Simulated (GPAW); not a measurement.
Crystal: InSb3.

```
Sb In
1.0
     0.00000    3.79455    3.79455
     3.79455    0.00000    3.79455
     3.79455    3.79455    0.00000
Sb In
3 1
Direct
  0.50000 0.50000 0.50000
  0.75000 0.75000 0.75000
  0.25000 0.25000 0.25000
  0.00000 0.00000 0.00000
```

The cell comes from a database or a generator and needn't be the stable form of this composition.

- Program: GPAW 26.7.0
- Task: relaxation of cell and atoms
- Functional: PBEsol
- Potentials or basis: PAW data sets generated in the run's folder for this functional
- Cutoff: 600 eV
- Basis: pw
- k mesh: 5 × 5 × 5
- Occupations: fermi-dirac, width 0.05 eV
- Spin: no spin polarisation

At the start: pressure -3.3 GPa; volume 27.32 Å³/atom.

Task: Where does the relaxation end?

Result: Over 4 steps the energy falls by 19.8 meV/atom and the volume is 25.68 Å³/atom (-6.0 %); space group Fm-3m (No. 225, to 0.05 Å).

Step by step:
| step | energy change (eV) | largest force (eV/Å) | pressure (GPa) | volume (Å³) |
| --- | --- | --- | --- | --- |
| 1 | 0.0000 | 0.0000 | -3.33 | 109.27 |
| 2 | -0.0137 | 0.0000 | -3.07 | 108.61 |
| 3 | -0.0767 | 0.0000 | 0.73 | 101.48 |
| 4 | -0.0791 | 0.0000 | -0.09 | 102.74 |

Final structure:
```
CELL_PARAMETERS angstrom
0.00000 3.71736 3.71736
3.71736 0.00000 3.71736
3.71736 3.71736 0.00000
ATOMIC_POSITIONS crystal
Sb 0.50000 0.50000 0.50000
Sb 0.75000 0.75000 0.75000
Sb 0.25000 0.25000 0.25000
In 0.00000 0.00000 0.00000
```

Caveat: the real-space grid changes only in steps as the cell moves.

The PBEsol cell relaxation behind this (4 atoms in its input) took 1.8 min on one thread of Arm Neoverse V2. The host was shared with other jobs.
